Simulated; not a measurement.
# C2H7AlO: one molecule under many settings, part 2 of 2

Gaussian basis; the settings change from run to run. The steps go on from the part before.

## 7. HF/aug-pcseg-2

Set apart from the defaults: a point charge of -1.00 e beside it, relativity set to scalar.

in.yaml

```yaml
crystal:
  periodic: [false, false, false]
  atoms:
    - {symbol: C, position_ang: [-0.953861, 1.161584, 0.221259]}
    - {symbol: C, position_ang: [-0.440692, -0.236934, 0.074508]}
    - {symbol: O, position_ang: [0.861742, -0.379605, 0.877794]}
    - {symbol: Al, position_ang: [1.051933, -0.871804, -1.008085]}
    - {symbol: H, position_ang: [-1.847442, 1.269569, -0.400232]}
    - {symbol: H, position_ang: [-1.229578, 1.409502, 1.252557]}
    - {symbol: H, position_ang: [-0.224504, 1.896821, -0.125452]}
    - {symbol: H, position_ang: [-1.138783, -0.979744, 0.463307]}
    - {symbol: H, position_ang: [0.775899, -1.050136, 1.561100]}
    - {symbol: H, position_ang: [1.969447, 0.169704, -1.774014]}
    - {symbol: H, position_ang: [1.241140, -2.445858, -1.122044]}
basis:
  gaussian: {orbitals: aug-pcseg-2, point_charges: [{charge: -1.00, position_ang: [4.548, -0.303, -0.119]}]}
hamiltonian: {xc: {name: HF}, pseudopotentials: {relativity: scalar}}
```

Run with:

```console
$ dft run in.yaml --threads 2 --pin off --events-out ev --progress --plain --max-ram 4352MiB
```

Log:

```text
Functional definition: HF
  name "HF"
  cite "Fock, Z. Phys. 61, 126 (1930) doi:10.1007/BF01340294"
  parent pbe
  exchange = exact_x
  correlation = 0
1606 factors; their error is unknown
mean field evaluation 1: about -10801.8102 eV, gradient 3.9e1 eV
mean field evaluation 2: about -10804.8498 eV, gradient 2.0e1 eV
mean field evaluation 4: about -10805.7105 eV, gradient 1.4e0 eV
mean field evaluation 8: about -10805.9150 eV, gradient 5.1e-1 eV
mean field -10805.91538001 eV, -397.1100657030 hartree, gradient 3.7e-5 eV, S^2 0.000000; 0 other end points of the search recorded, 0 dependent functions left out
reference -10805.91538001 eV, -397.1100657030 hartree; 20, 20 occupied and 329, 329 virtual orbitals, 1606 factors
Total energy: -10805.91538001 eV, -397.1100657030 hartree
Relativity: scalar
```

Run time: 6.5 s. Hardware: 2 threads of Arm Neoverse V1, shared host; peak memory 0.76 GiB.

## 8. B2GP-PLYP/def2-TZVPP

in.yaml: that of step 7 with these lines changed.

```diff
@@ -15,3 +15,4 @@
 basis:
-  gaussian: {orbitals: aug-pcseg-2, point_charges: [{charge: -1.00, position_ang: [4.548, -0.303, -0.119]}]}
-hamiltonian: {xc: {name: HF}, pseudopotentials: {relativity: scalar}}
+  gaussian: {orbitals: def2-TZVPP}
+hamiltonian: {xc: {name: B2GP-PLYP}}
+output: {forces: true}
```

Launched as before.

Log, cut to the lines that bear on the results:

```text
Functional definition: B2GP-PLYP
  name "B2GP-PLYP"
  cite "Karton, Tarnopolsky, Lamère, Schatz & Martin, J. Phys. Chem. A 112, 12868 (2008) doi:10.1021/jp801805p"
  cite "Becke, Phys. Rev. A 38, 3098 (1988) doi:10.1103/PhysRevA.38.3098"
  cite "Lee, Yang & Parr, Phys. Rev. B 37, 785 (1988) doi:10.1103/PhysRevB.37.785"
[...]
1368 factors; integrals over basis functions are off by at most 1.6e-3 eV
[...]
mean field -10817.33602796 eV, -397.5297667740 hartree, gradient 7.3e-6 eV, S^2 0.000000; 0 other end points of the search recorded, 0 dependent functions left out
8 core orbitals not correlated: weight in the atoms' cores, before any rotation towards them, 1.000 or more for the frozen orbitals, at most 0.000 for the correlated occupied ones
reference -10817.33616807 eV, -397.5297719228 hartree; 12, 12 occupied and 213, 213 virtual orbitals, 1368 factors
[...]
Atom 1 at    -0.440692    -0.236934     0.074508 Å, force    -0.295984    -0.198954    -0.129494 eV/Å
Atom 2 at     0.861742    -0.379605     0.877794 Å, force     0.160582    -0.111034     0.223601 eV/Å
Atom 3 at     1.051933    -0.871804    -1.008085 Å, force     0.146596    -0.060457    -0.078688 eV/Å
Atom 4 at    -1.847442     1.269569    -0.400232 Å, force     0.121929    -0.019943     0.087484 eV/Å
Atom 5 at    -1.229578     1.409502     1.252557 Å, force     0.048926    -0.038067    -0.156251 eV/Å
Atom 6 at    -0.224504     1.896821    -0.125452 Å, force    -0.103927    -0.111515     0.059249 eV/Å
Atom 7 at    -1.138783    -0.979744     0.463307 Å, force     0.118639     0.136056    -0.039497 eV/Å
Atom 8 at     0.775899    -1.050136     1.561100 Å, force     0.016388     0.099488    -0.069736 eV/Å
Atom 9 at     1.969447     0.169704    -1.774014 Å, force    -0.096855    -0.111072     0.065930 eV/Å
Atom 10 at     1.241140    -2.445858    -1.122044 Å, force    -0.019043     0.158298    -0.009272 eV/Å
Dipole moment:    -0.324046    -0.063778     0.414626 e Å
```

Run time: 25 s. Hardware: 2 threads of Arm Neoverse V1, shared host; peak memory 0.73 GiB.

Largest force 0.379 eV/Å, dipole 2.55 D.

## 9. wPBEh/6-31G

This run has relativity set to none.

in.yaml: that of step 8 with these lines changed.

```diff
@@ -15,4 +15,4 @@
 basis:
-  gaussian: {orbitals: def2-TZVPP}
-hamiltonian: {xc: {name: B2GP-PLYP}}
+  gaussian: {orbitals: 6-31G}
+hamiltonian: {xc: {name: wPBEh}, pseudopotentials: {relativity: none}}
 output: {forces: true}
```

Same command.

Log, cut to the lines that bear on the results:

```text
Functional definition: wPBEh
  name "wPBEh"
  cite "Heyd, Scuseria & Ernzerhof, J. Chem. Phys. 118, 8207 (2003) doi:10.1063/1.1564060"
  cite "Krukau, Vydrov, Izmaylov & Scuseria, J. Chem. Phys. 125, 224106 (2006) doi:10.1063/1.2404663"
  cite "Heyd & Scuseria, J. Chem. Phys. 120, 7274 (2004) doi:10.1063/1.1668634"
  cite "Ernzerhof & Perdew, J. Chem. Phys. 109, 3313 (1998) doi:10.1063/1.476928"
  cite "Perdew, Burke & Ernzerhof, Phys. Rev. Lett. 77, 3865 (1996) doi:10.1103/PhysRevLett.77.3865"
  parent pbe
[...]
691 factors; integrals over basis functions are off by at most 2.1e-4 eV
119 factors; integrals over basis functions are off by at most 3.4e-7 eV
[...]
mean field -10821.91251832 eV, -397.6979496926 hartree, gradient 1.7e-5 eV, S^2 0.000000; 0 other end points of the search recorded, 0 dependent functions left out
[...]
Atom 1 at    -0.440692    -0.236934     0.074508 Å, force    -0.916813     0.308954    -0.079371 eV/Å
Atom 2 at     0.861742    -0.379605     0.877794 Å, force     0.468349    -0.021218     0.415669 eV/Å
Atom 3 at     1.051933    -0.871804    -1.008085 Å, force     0.287384     0.021774    -0.768586 eV/Å
Atom 4 at    -1.847442     1.269569    -0.400232 Å, force    -0.087588     0.030271    -0.057252 eV/Å
Atom 5 at    -1.229578     1.409502     1.252557 Å, force    -0.000527     0.001370     0.085328 eV/Å
Atom 6 at    -0.224504     1.896821    -0.125452 Å, force     0.056988     0.038656    -0.002314 eV/Å
Atom 7 at    -1.138783    -0.979744     0.463307 Å, force    -0.119897    -0.103014    -0.018587 eV/Å
Atom 8 at     0.775899    -1.050136     1.561100 Å, force     0.195913    -0.238172     0.699575 eV/Å
Atom 9 at     1.969447     0.169704    -1.774014 Å, force     0.146968     0.158844    -0.145156 eV/Å
Atom 10 at     1.241140    -2.445858    -1.122044 Å, force     0.021068    -0.285153     0.021559 eV/Å
Dipole moment:    -0.379510    -0.123791     0.424351 e Å
```

Wall time 1.9 s (2 threads of Arm Neoverse V1, shared host).

Largest force 0.971 eV/Å, dipole 2.80 D.

## 10. B3LYP5/aug-cc-pVTZ

Options: charge +1, multiplicity 2, density fitting with def2-universal-jkfit, relativity set to scalar, high accuracy, the search for lower states set to light.

in.yaml: that of step 9 with these lines changed.

```diff
@@ -15,4 +15,8 @@
 basis:
-  gaussian: {orbitals: 6-31G}
-hamiltonian: {xc: {name: wPBEh}, pseudopotentials: {relativity: none}}
+  gaussian: {orbitals: aug-cc-pVTZ, fitting: {mean_field: def2-universal-jkfit}}
+total_charge: 1
+magnetization: {spin_polarized: true, initial_magnetization: 1}
+hamiltonian: {xc: {name: B3LYP5}, pseudopotentials: {relativity: scalar}}
+accuracy: high
+scf: {lower_state_search: light}
 output: {forces: true}
```

Launched as before.

Log, cut to the lines that bear on the results:

```text
Functional definition: B3LYP5
  name "B3LYP5"
  cite "Stephens, Devlin, Chabalowski & Frisch, J. Phys. Chem. 98, 11623 (1994) doi:10.1021/j100096a001"
  cite "Becke, Phys. Rev. A 38, 3098 (1988) doi:10.1103/PhysRevA.38.3098"
  cite "Lee, Yang & Parr, Phys. Rev. B 37, 785 (1988) doi:10.1103/PhysRevB.37.785"
  cite "Vosko, Wilk & Nusair, Can. J. Phys. 58, 1200 (1980) doi:10.1139/p80-159"
[...]
481 factors; integrals over basis functions are off by at most 1.2e0 eV
[...]
mean field -10833.98627974 eV, -398.1416522408 hartree, gradient 1.3e-8 eV, S^2 0.753913; 3 other end points of the search recorded, 0 dependent functions left out
[...]
reference -10833.98633094 eV, -398.1416541225 hartree; 20, 19 occupied and 329, 330 virtual orbitals, 481 factors
Total energy: -10833.98633094 eV, -398.1416541225 hartree
Relativity: scalar
[...]
Atom 1 at    -0.440692    -0.236934     0.074508 Å, force    -1.512077     1.807292     5.129858 eV/Å
Atom 2 at     0.861742    -0.379605     0.877794 Å, force    -1.045151     0.563864    -1.617248 eV/Å
Atom 3 at     1.051933    -0.871804    -1.008085 Å, force     3.173934    -1.546726    -1.649192 eV/Å
Atom 4 at    -1.847442     1.269569    -0.400232 Å, force    -0.008129     0.016111     0.091415 eV/Å
Atom 5 at    -1.229578     1.409502     1.252557 Å, force     0.158190    -0.419466     0.212567 eV/Å
Atom 6 at    -0.224504     1.896821    -0.125452 Å, force    -0.015604     0.101832     0.181584 eV/Å
Atom 7 at    -1.138783    -0.979744     0.463307 Å, force     0.046689    -0.487692    -0.842784 eV/Å
Atom 8 at     0.775899    -1.050136     1.561100 Å, force    -0.033191    -0.614011     0.234497 eV/Å
Atom 9 at     1.969447     0.169704    -1.774014 Å, force    -0.543451     0.257423     0.102769 eV/Å
Atom 10 at     1.241140    -2.445858    -1.122044 Å, force    -0.465117     0.311567     0.109849 eV/Å
Dipole moment:    -0.434122    -0.070425     0.291089 e Å
```

It took 61 s on 2 threads of Arm Neoverse V1, shared host; peak memory 0.84 GiB.

Largest force 5.645 eV/Å, ⟨S²⟩ 0.754.

## 11. All runs side by side

| level | charge | multiplicity | geometry | functions | energy (eV) | time |
| --- | --- | --- | --- | --- | --- | --- |
| wB97M-V/STO-3G | 0 | 3 | shaken | 31 | -10690.400 | 3.4 s |
| PBE/6-31G* | -1 | 2 | relaxed | 78 | -10833.163 | 2.7 s |
| revPBE/6-31G* | 0 | 1 | relaxed | 78 | -10827.977 | 1.5 s |
| PBE0-DH/pcseg-2 | 1 | 2 | relaxed | 222 | -10815.511 | 41 s |
| wB97/def2-TZVPP | 0 | 1 | relaxed | 233 | -10832.540 | 9 s |
| HF/aug-pcseg-2 | 0 | 1 | relaxed, point charge | 349 | -10805.915 | 6.5 s |
| B2GP-PLYP/def2-TZVPP | 0 | 1 | relaxed | 233 | -10824.967 | 25 s |
| wPBEh/6-31G | 0 | 1 | relaxed | 54 | -10821.913 | 1.9 s |
| B3LYP5/aug-cc-pVTZ | 1 | 2 | relaxed | 349 | -10833.986 | 61 s |

## 12. Outcome

The summary covers parts 1 to 2.

| quantity | value |
| --- | --- |
| runs | 9 |
| quickest | revPBE/6-31G*, 1.5 s |
| slowest | B3LYP5/aug-cc-pVTZ, 61 s |
| spread of total energies, same state and geometry | 10.6 eV |
| dipole, same state and geometry | 2.55 to 2.82 D |

What this shows: B3LYP5/aug-cc-pVTZ took 41 times as long as revPBE/6-31G*. The jobs differ in tasks and options as well as level. The totals spread over 11 eV; they can't be compared across methods or bases. At the PBE0-D4/def2-TZVP geometry and in the same state, runs without warnings or point charges leave forces up to 0.97 eV/Å (wPBEh/6-31G). At that geometry and state the dipole changes by 11 % between the lowest and highest value.
